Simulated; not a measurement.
**CBP (C₃₆H₂₄N₂): single points with varied inputs**

Aim: run CBP (C₃₆H₂₄N₂) under a spread of inputs, and see what each costs and gives.

Computed with an electronic-structure code, Gaussian basis. Level: the settings change from run to run.

1 further run of the same task is left out (it didn't finish).

## (1) The molecule

The structure was relaxed beforehand with PBE-D4/def2-SVP.

SMILES `c1ccc2c(c1)c1ccccc1n2-c1ccc(-c2ccc(-n3c4ccccc4c4ccccc43)cc2)cc1`, 62 atoms, charge 0, spin multiplicity 1.

Atoms are counted from 1 here; the program's logs count them from 0.

Bond lengths: C1–C2 1.413 Å, C1–C6 1.400 Å, C1–H39 1.100 Å, C2–C3 1.401 Å, C2–H40 1.101 Å, C3–C4 1.405 Å, C3–H41 1.099 Å, C4–C5 1.428 Å, C4–N13 1.401 Å, C5–C6 1.407 Å, C5–C7 1.449 Å, C6–H42 1.101 Å, C7–C8 1.407 Å, C7–C12 1.428 Å, C8–C9 1.400 Å, C8–H43 1.101 Å, C9–C10 1.413 Å, C9–H44 1.100 Å and more. Angles: C2–C1–C6 120.6°, C2–C1–H39 119.5°, C6–C1–H39 119.9°, C1–C2–C3 121.5°, C1–C2–H40 119.5°, C3–C2–H40 119.1°, C2–C3–C4 117.7°, C2–C3–H41 121.0°, C4–C3–H41 121.4°, C3–C4–C5 121.6°, C3–C4–N13 129.5°, C5–C4–N13 108.9°, C4–C5–C6 119.5°, C4–C5–C7 106.8°, C6–C5–C7 133.6°, C1–C6–C5 119.1°, C1–C6–H42 120.6°, C5–C6–H42 120.2° and more.

As a file:

```
C    -7.94196    2.46031    1.34019
C    -6.59957    2.78317    1.64033
C    -5.53470    2.01717    1.14700
C    -5.84626    0.90709    0.34420
C    -7.19646    0.57755    0.01553
C    -8.24624    1.36345    0.52521
C    -7.14543   -0.58038   -0.85382
C    -8.12834   -1.36663   -1.48242
C    -7.73073   -2.46330   -2.25644
C    -6.36240   -2.78573   -2.39798
C    -5.36259   -2.01942   -1.78378
C    -5.76600   -0.90944   -1.02286
N    -4.99002   -0.00104   -0.29159
C    -3.57788   -0.00072   -0.20909
C    -2.93632    0.02462    1.04543
C    -1.54061    0.03380    1.12124
C    -0.73920   -0.00010   -0.04323
C     0.73918    0.00021    0.04315
C     1.52803   -0.69298   -0.90375
C     2.92338   -0.70307   -0.82162
C     3.57788    0.00074    0.20909
N     4.99001    0.00097    0.29165
C     5.74248   -0.32020    1.42863
C     5.30975   -0.74491    2.69600
C     6.28950   -1.02945    3.65683
C     7.66643   -0.90192    3.36679
C     8.09276   -0.49538    2.09680
C     7.13042   -0.20407    1.11269
C     7.21145    0.20688   -0.27430
C     8.28182    0.49861   -1.13954
C     8.00628    0.90484   -2.45062
C     6.67249    1.03194   -2.89916
C     5.58754    0.74707   -2.05903
C     5.86976    0.32246   -0.74988
C     2.80749    0.70428    1.15650
C     1.41208    0.69366    1.07550
C    -1.39953   -0.03422   -1.29312
C    -2.79457   -0.02572   -1.38036
H    -8.75312    3.08191    1.74753
H    -6.38161    3.65744    2.27224
H    -4.49328    2.28431    1.37410
H    -9.29103    1.11973    0.27948
H    -9.19473   -1.12316   -1.36039
H    -8.48866   -3.08532   -2.75539
H    -6.07191   -3.65986   -3.00031
H    -4.30169   -2.28621   -1.88783
H    -3.54243    0.01089    1.96252
H    -1.05955    0.02246    2.11069
H     1.03572   -1.27386   -1.69792
H     3.51823   -1.28050   -1.54366
H     4.24155   -0.86062    2.92634
H     5.97597   -1.36310    4.65759
H     8.40810   -1.13044    4.14653
H     9.16545   -0.40942    1.86593
H     9.32033    0.41287   -0.78526
H     8.83370    1.13371   -3.13860
H     6.47760    1.36544   -3.92969
H     4.55342    0.86238   -2.41230
H     3.31394    1.28191    1.94293
H     0.83038    1.27436    1.80689
H    -0.80653   -0.02275   -2.21980
H    -3.28979   -0.01227   -2.36179
```

## (2) BHLYP/6-31G

Set apart from the defaults: charge -1, multiplicity 2, atoms shaken by 0.08 Å, D3(BJ) with three-body dispersion.

The input, in.yaml:

```yaml
crystal:
  periodic: [false, false, false]
  atoms:
    - {symbol: C, position_ang: [-7.887036, 2.439755, 1.351669]}
    - {symbol: C, position_ang: [-6.554892, 2.705007, 1.505164]}
    - {symbol: C, position_ang: [-5.535226, 1.988027, 1.189851]}
    - {symbol: C, position_ang: [-5.893731, 0.853794, 0.274614]}
    - {symbol: C, position_ang: [-7.174620, 0.704792, -0.080602]}
    - {symbol: C, position_ang: [-8.153032, 1.202721, 0.555818]}
    - {symbol: C, position_ang: [-7.213830, -0.557723, -0.891486]}
    - {symbol: C, position_ang: [-8.047927, -1.227861, -1.376910]}
    - {symbol: C, position_ang: [-7.667279, -2.526027, -2.257819]}
    - {symbol: C, position_ang: [-6.372768, -2.651984, -2.253806]}
    - {symbol: C, position_ang: [-5.458182, -1.851024, -1.771417]}
    - {symbol: C, position_ang: [-5.682395, -0.870587, -0.939749]}
    - {symbol: N, position_ang: [-5.003800, 0.020711, -0.268468]}
    - {symbol: C, position_ang: [-3.404069, -0.012086, -0.269848]}
    - {symbol: C, position_ang: [-2.852919, -0.064083, 1.090302]}
    - {symbol: C, position_ang: [-1.433338, -0.001900, 1.142941]}
    - {symbol: C, position_ang: [-0.818671, -0.006645, -0.010924]}
    - {symbol: C, position_ang: [0.475913, 0.046697, 0.062459]}
    - {symbol: C, position_ang: [1.537023, -0.631405, -0.978200]}
    - {symbol: C, position_ang: [2.852143, -0.618344, -0.821754]}
    - {symbol: C, position_ang: [3.420990, 0.075289, 0.038486]}
    - {symbol: N, position_ang: [4.944256, -0.034977, 0.293498]}
    - {symbol: C, position_ang: [5.742554, -0.168122, 1.279354]}
    - {symbol: C, position_ang: [5.272082, -0.685538, 2.826057]}
    - {symbol: C, position_ang: [6.203700, -1.085500, 3.832340]}
    - {symbol: C, position_ang: [7.613557, -0.986232, 3.364763]}
    - {symbol: C, position_ang: [8.129252, -0.452049, 2.175889]}
    - {symbol: C, position_ang: [7.114363, -0.158199, 1.142629]}
    - {symbol: C, position_ang: [7.268493, 0.216953, -0.301707]}
    - {symbol: C, position_ang: [8.364249, 0.489491, -1.189863]}
    - {symbol: C, position_ang: [8.068899, 0.895604, -2.524100]}
    - {symbol: C, position_ang: [6.596700, 1.104471, -2.966697]}
    - {symbol: C, position_ang: [5.525306, 0.660984, -2.019153]}
    - {symbol: C, position_ang: [5.873991, 0.401332, -0.595811]}
    - {symbol: C, position_ang: [2.677553, 0.674488, 1.156057]}
    - {symbol: C, position_ang: [1.448676, 0.692572, 1.122245]}
    - {symbol: C, position_ang: [-1.284701, 0.120344, -1.305345]}
    - {symbol: C, position_ang: [-2.789311, -0.069094, -1.330964]}
    - {symbol: H, position_ang: [-8.749444, 2.982214, 1.789970]}
    - {symbol: H, position_ang: [-6.427253, 3.695357, 2.273962]}
    - {symbol: H, position_ang: [-4.495711, 2.241031, 1.286215]}
    - {symbol: H, position_ang: [-9.284859, 1.145051, 0.326609]}
    - {symbol: H, position_ang: [-9.258321, -1.021427, -1.252850]}
    - {symbol: H, position_ang: [-8.480644, -3.136175, -2.820513]}
    - {symbol: H, position_ang: [-6.066058, -3.685418, -3.047701]}
    - {symbol: H, position_ang: [-4.256097, -2.376564, -1.863506]}
    - {symbol: H, position_ang: [-3.524173, 0.008906, 2.094076]}
    - {symbol: H, position_ang: [-1.073478, -0.051710, 2.188760]}
    - {symbol: H, position_ang: [1.015470, -1.303828, -1.664537]}
    - {symbol: H, position_ang: [3.539275, -1.276983, -1.561211]}
    - {symbol: H, position_ang: [4.241128, -0.823237, 2.987125]}
    - {symbol: H, position_ang: [5.897669, -1.436720, 4.761079]}
    - {symbol: H, position_ang: [8.321816, -1.057270, 4.183848]}
    - {symbol: H, position_ang: [9.293364, -0.265758, 1.953505]}
    - {symbol: H, position_ang: [9.373493, 0.523089, -0.772422]}
    - {symbol: H, position_ang: [8.930773, 1.053949, -3.026646]}
    - {symbol: H, position_ang: [6.452195, 1.375738, -3.979157]}
    - {symbol: H, position_ang: [4.569771, 0.766002, -2.362942]}
    - {symbol: H, position_ang: [3.272604, 1.308260, 1.943420]}
    - {symbol: H, position_ang: [0.838223, 1.245625, 1.829499]}
    - {symbol: H, position_ang: [-0.804458, 0.026285, -2.200698]}
    - {symbol: H, position_ang: [-3.344649, -0.064962, -2.375551]}
basis:
  gaussian: {orbitals: 6-31G}
total_charge: -1
magnetization: {spin_polarized: true, initial_magnetization: 1}
hamiltonian: {xc: {name: BHLYP}, dispersion: d3bjatm}
scf: {omitted_lower_state_checks: [starts]}
output: {forces: true}
```

Command:

```bash
dft run in.yaml --threads 2 --pin off --events-out ev --progress --plain --max-ram 20480MiB --backend cuda --devices 0, --max-vram 18GiB
```

Log (excerpt; [...] marks lines left out):

```text
Functional definition: BHLYP
  name "BHLYP"
  cite "Becke, J. Chem. Phys. 98, 1372 (1993) doi:10.1063/1.464304"
  cite "Becke, Phys. Rev. A 38, 3098 (1988) doi:10.1103/PhysRevA.38.3098"
  cite "Lee, Yang & Parr, Phys. Rev. B 37, 785 (1988) doi:10.1103/PhysRevB.37.785"
[...]
5603 factors; integrals over basis functions are off by at most 2.3e-4 eV
[...]
mean field -40647.31658092 eV, -1493.7613326079 hartree, gradient 1.1e-5 eV, S^2 0.799060; 0 other end points of the search recorded, 0 dependent functions left out
[...]
reference -40647.31700821 eV, -1493.7613483106 hartree; 128, 127 occupied and 262, 263 virtual orbitals, 5603 factors
Total energy: -40650.62407575 eV, -1493.8828808011 hartree
Atom 0 at    -7.887036     2.439755     1.351669 Å, force    -2.261786    -3.919386    -1.868400 eV/Å
Atom 1 at    -6.554892     2.705007     1.505164 Å, force    -3.386200     7.867567     6.472595 eV/Å
Atom 2 at    -5.535226     1.988027     1.189851 Å, force     3.190718    -5.434671    -4.986381 eV/Å
Atom 3 at    -5.893731     0.853794     0.274614 Å, force     4.487909     6.545012     4.646497 eV/Å
Atom 4 at    -7.174620     0.704792    -0.080602 Å, force     1.622161    -7.223789    -3.656193 eV/Å
Atom 5 at    -8.153032     1.202721     0.555818 Å, force    -7.994209     8.731239     4.133954 eV/Å
Atom 6 at    -7.213830    -0.557723    -0.891486 Å, force    13.884089     9.945025     7.120757 eV/Å
[...]
Atom 46 at    -3.524173     0.008906     2.094076 Å, force     1.734890    -0.442059    -3.152784 eV/Å
Atom 47 at    -1.073478    -0.051710     2.188760 Å, force     0.738702     0.101623    -1.527369 eV/Å
Atom 48 at     1.015470    -1.303828    -1.664537 Å, force     0.635276     0.376844    -0.017417 eV/Å
Atom 49 at     3.539275    -1.276983    -1.561211 Å, force    -1.925237     1.626898     1.849161 eV/Å
Atom 50 at     4.241128    -0.823237     2.987125 Å, force    -1.055305     0.200926     0.009744 eV/Å
Atom 51 at     5.897669    -1.436720     4.761079 Å, force    -0.153375    -0.503551     1.316033 eV/Å
Atom 52 at     8.321816    -1.057270     4.183848 Å, force     0.186220    -0.529657    -0.195965 eV/Å
Atom 53 at     9.293364    -0.265758     1.953505 Å, force    -3.308290    -0.677557     0.737671 eV/Å
Atom 54 at     9.373493     0.523089    -0.772422 Å, force    -0.426160    -0.397427    -0.519117 eV/Å
Atom 55 at     8.930773     1.053949    -3.026646 Å, force     1.903401     0.957722    -2.640695 eV/Å
Atom 56 at     6.452195     1.375738    -3.979157 Å, force    -0.587941     0.171313    -0.548061 eV/Å
Atom 57 at     4.569771     0.766002    -2.362942 Å, force    -2.370307     0.036073    -0.439444 eV/Å
Atom 58 at     3.272604     1.308260     1.943420 Å, force    -1.213738    -1.614850    -1.758022 eV/Å
Atom 59 at     0.838223     1.245625     1.829499 Å, force     0.498955     0.005616     0.368977 eV/Å
Atom 60 at    -0.804458     0.026285    -2.200698 Å, force     1.680004     0.051385    -1.515101 eV/Å
Atom 61 at    -3.344649    -0.064962    -2.375551 Å, force     1.378679    -0.043090     2.618083 eV/Å
Dipole moment:    -0.676604     0.132443     0.164865 e Å
Checks for a lower state left out: starts
```

It took 20 s on 1 × H100 (card shared with other runs) with 2 threads of AMD EPYC 7R13, shared host; peak host memory 2.9 GiB.

Largest force 20.728 eV/Å, ⟨S²⟩ 0.799.

## (3) LC-wPBE/cc-pVDZ

This run has density fitting with def2-universal-jkfit.

The input, in.yaml:

```yaml
crystal:
  periodic: [false, false, false]
  atoms:
    - {symbol: C, position_ang: [-7.941956, 2.460308, 1.340187]}
    - {symbol: C, position_ang: [-6.599571, 2.783173, 1.640334]}
    - {symbol: C, position_ang: [-5.534704, 2.017168, 1.147000]}
    - {symbol: C, position_ang: [-5.846255, 0.907091, 0.344198]}
    - {symbol: C, position_ang: [-7.196461, 0.577548, 0.015532]}
    - {symbol: C, position_ang: [-8.246239, 1.363449, 0.525211]}
    - {symbol: C, position_ang: [-7.145425, -0.580380, -0.853817]}
    - {symbol: C, position_ang: [-8.128339, -1.366629, -1.482422]}
    - {symbol: C, position_ang: [-7.730730, -2.463303, -2.256445]}
    - {symbol: C, position_ang: [-6.362401, -2.785727, -2.397979]}
    - {symbol: C, position_ang: [-5.362591, -2.019424, -1.783784]}
    - {symbol: C, position_ang: [-5.765998, -0.909441, -1.022861]}
    - {symbol: N, position_ang: [-4.990016, -0.001042, -0.291593]}
    - {symbol: C, position_ang: [-3.577878, -0.000716, -0.209094]}
    - {symbol: C, position_ang: [-2.936316, 0.024620, 1.045427]}
    - {symbol: C, position_ang: [-1.540613, 0.033798, 1.121244]}
    - {symbol: C, position_ang: [-0.739199, -0.000099, -0.043234]}
    - {symbol: C, position_ang: [0.739181, 0.000208, 0.043154]}
    - {symbol: C, position_ang: [1.528034, -0.692982, -0.903745]}
    - {symbol: C, position_ang: [2.923379, -0.703066, -0.821621]}
    - {symbol: C, position_ang: [3.577875, 0.000736, 0.209090]}
    - {symbol: N, position_ang: [4.990009, 0.000972, 0.291652]}
    - {symbol: C, position_ang: [5.742484, -0.320198, 1.428632]}
    - {symbol: C, position_ang: [5.309752, -0.744910, 2.695997]}
    - {symbol: C, position_ang: [6.289499, -1.029453, 3.656834]}
    - {symbol: C, position_ang: [7.666429, -0.901915, 3.366786]}
    - {symbol: C, position_ang: [8.092756, -0.495376, 2.096805]}
    - {symbol: C, position_ang: [7.130416, -0.204070, 1.112690]}
    - {symbol: C, position_ang: [7.211448, 0.206875, -0.274304]}
    - {symbol: C, position_ang: [8.281820, 0.498611, -1.139542]}
    - {symbol: C, position_ang: [8.006279, 0.904844, -2.450622]}
    - {symbol: C, position_ang: [6.672493, 1.031935, -2.899156]}
    - {symbol: C, position_ang: [5.587539, 0.747068, -2.059032]}
    - {symbol: C, position_ang: [5.869756, 0.322460, -0.749877]}
    - {symbol: C, position_ang: [2.807489, 0.704284, 1.156504]}
    - {symbol: C, position_ang: [1.412082, 0.693661, 1.075500]}
    - {symbol: C, position_ang: [-1.399528, -0.034217, -1.293120]}
    - {symbol: C, position_ang: [-2.794569, -0.025720, -1.380358]}
    - {symbol: H, position_ang: [-8.753124, 3.081911, 1.747532]}
    - {symbol: H, position_ang: [-6.381607, 3.657443, 2.272237]}
    - {symbol: H, position_ang: [-4.493281, 2.284314, 1.374098]}
    - {symbol: H, position_ang: [-9.291030, 1.119734, 0.279481]}
    - {symbol: H, position_ang: [-9.194732, -1.123165, -1.360387]}
    - {symbol: H, position_ang: [-8.488663, -3.085317, -2.755386]}
    - {symbol: H, position_ang: [-6.071905, -3.659858, -3.000310]}
    - {symbol: H, position_ang: [-4.301686, -2.286208, -1.887830]}
    - {symbol: H, position_ang: [-3.542431, 0.010887, 1.962517]}
    - {symbol: H, position_ang: [-1.059551, 0.022464, 2.110685]}
    - {symbol: H, position_ang: [1.035718, -1.273857, -1.697925]}
    - {symbol: H, position_ang: [3.518229, -1.280497, -1.543659]}
    - {symbol: H, position_ang: [4.241553, -0.860624, 2.926343]}
    - {symbol: H, position_ang: [5.975973, -1.363104, 4.657594]}
    - {symbol: H, position_ang: [8.408103, -1.130442, 4.146526]}
    - {symbol: H, position_ang: [9.165452, -0.409417, 1.865926]}
    - {symbol: H, position_ang: [9.320329, 0.412874, -0.785257]}
    - {symbol: H, position_ang: [8.833695, 1.133711, -3.138599]}
    - {symbol: H, position_ang: [6.477605, 1.365441, -3.929693]}
    - {symbol: H, position_ang: [4.553417, 0.862385, -2.412303]}
    - {symbol: H, position_ang: [3.313945, 1.281910, 1.942934]}
    - {symbol: H, position_ang: [0.830381, 1.274358, 1.806889]}
    - {symbol: H, position_ang: [-0.806525, -0.022751, -2.219803]}
    - {symbol: H, position_ang: [-3.289785, -0.012273, -2.361787]}
basis:
  gaussian: {orbitals: cc-pVDZ, fitting: {mean_field: def2-universal-jkfit}}
hamiltonian: {xc: {name: LC-wPBE}}
scf: {omitted_lower_state_checks: [starts]}
```

Same command.

Log (excerpt; [...] marks lines left out):

```text
Functional definition: LC-wPBE
  name "LC-wPBE"
  cite "Vydrov & Scuseria, J. Chem. Phys. 125, 234109 (2006) doi:10.1063/1.2409292"
  cite "Heyd & Scuseria, J. Chem. Phys. 120, 7274 (2004) doi:10.1063/1.1668634"
  cite "Ernzerhof & Perdew, J. Chem. Phys. 109, 3313 (1998) doi:10.1063/1.476928"
  cite "Perdew, Burke & Ernzerhof, Phys. Rev. Lett. 77, 3865 (1996) doi:10.1103/PhysRevLett.77.3865"
  parent pbe
[...]
3286 factors; integrals over basis functions are off by at most 2.2e-1 eV
3286 factors; integrals over basis functions are off by at most 1.4e-6 eV
[...]
mean field -40676.21486147 eV, -1494.8233248305 hartree, gradient 3.6e-5 eV, S^2 0.000000; 0 other end points of the search recorded, 0 dependent functions left out
reference -40676.21486149 eV, -1494.8233248311 hartree; 127, 127 occupied and 525, 525 virtual orbitals, 3286 factors
Total energy: -40676.21486149 eV, -1494.8233248311 hartree
Checks for a lower state left out: starts
```

Wall time 5.5 s (1 × H100 (card shared with other runs) with 2 threads of AMD EPYC 7R13, shared host).

## (4) LC-wPBE/STO-3G

This run has unrestricted orbitals, finite nuclei.

in.yaml: that of step 3 with these lines changed.

```diff
@@ -66,4 +66,6 @@
 basis:
-  gaussian: {orbitals: cc-pVDZ, fitting: {mean_field: def2-universal-jkfit}}
+  gaussian: {orbitals: STO-3G, nuclear_model: gaussian}
+magnetization: {spin_polarized: true, initial_magnetization: 0}
 hamiltonian: {xc: {name: LC-wPBE}}
 scf: {omitted_lower_state_checks: [starts]}
+output: {forces: true}
```

Launched as before.

Log (excerpt; [...] marks lines left out):

```text
Functional definition: LC-wPBE
  name "LC-wPBE"
  cite "Vydrov & Scuseria, J. Chem. Phys. 125, 234109 (2006) doi:10.1063/1.2409292"
  cite "Heyd & Scuseria, J. Chem. Phys. 120, 7274 (2004) doi:10.1063/1.1668634"
  cite "Ernzerhof & Perdew, J. Chem. Phys. 109, 3313 (1998) doi:10.1063/1.476928"
  cite "Perdew, Burke & Ernzerhof, Phys. Rev. Lett. 77, 3865 (1996) doi:10.1103/PhysRevLett.77.3865"
  parent pbe
[...]
3090 factors; integrals over basis functions are off by at most 5.1e-5 eV
1376 factors; integrals over basis functions are off by at most 1.4e-6 eV
[...]
mean field -40178.31833772 eV, -1476.5259650688 hartree, gradient 4.6e-5 eV, S^2 0.000000; 0 other end points of the search recorded, 0 dependent functions left out
[...]
reference -40178.31833773 eV, -1476.5259650694 hartree; 127, 127 occupied and 87, 87 virtual orbitals, 3090 factors
[...]
Atom 53 at     9.165452    -0.409417     1.865926 Å, force    -0.269901    -0.019576     0.066679 eV/Å
Atom 54 at     9.320329     0.412874    -0.785257 Å, force    -0.260282     0.020184    -0.097474 eV/Å
Atom 55 at     8.833695     1.133711    -3.138599 Å, force    -0.232970    -0.054949     0.189745 eV/Å
Atom 56 at     6.477605     1.365441    -3.929693 Å, force     0.060742    -0.084215     0.256290 eV/Å
Atom 57 at     4.553417     0.862385    -2.412303 Å, force     0.275992    -0.039005     0.106911 eV/Å
Atom 58 at     3.313945     1.281910     1.942934 Å, force    -0.117946    -0.170624    -0.165254 eV/Å
Atom 59 at     0.830381     1.274358     1.806889 Å, force     0.140339    -0.189450    -0.167008 eV/Å
Atom 60 at    -0.806525    -0.022751    -2.219803 Å, force    -0.145049    -0.048878     0.245412 eV/Å
Atom 61 at    -3.289785    -0.012273    -2.361787 Å, force     0.113963    -0.042437     0.235593 eV/Å
Dipole moment:     0.000040    -0.000011    -0.000028 e Å
Checks for a lower state left out: starts
```

It took 8 s on 1 × H100 (card shared with other runs) with 2 threads of AMD EPYC 7R13, shared host; peak host memory 1.4 GiB.

Largest force 1.828 eV/Å, dipole 0.00 D, ⟨S²⟩ 0.000.

[end of part 1 of 2]
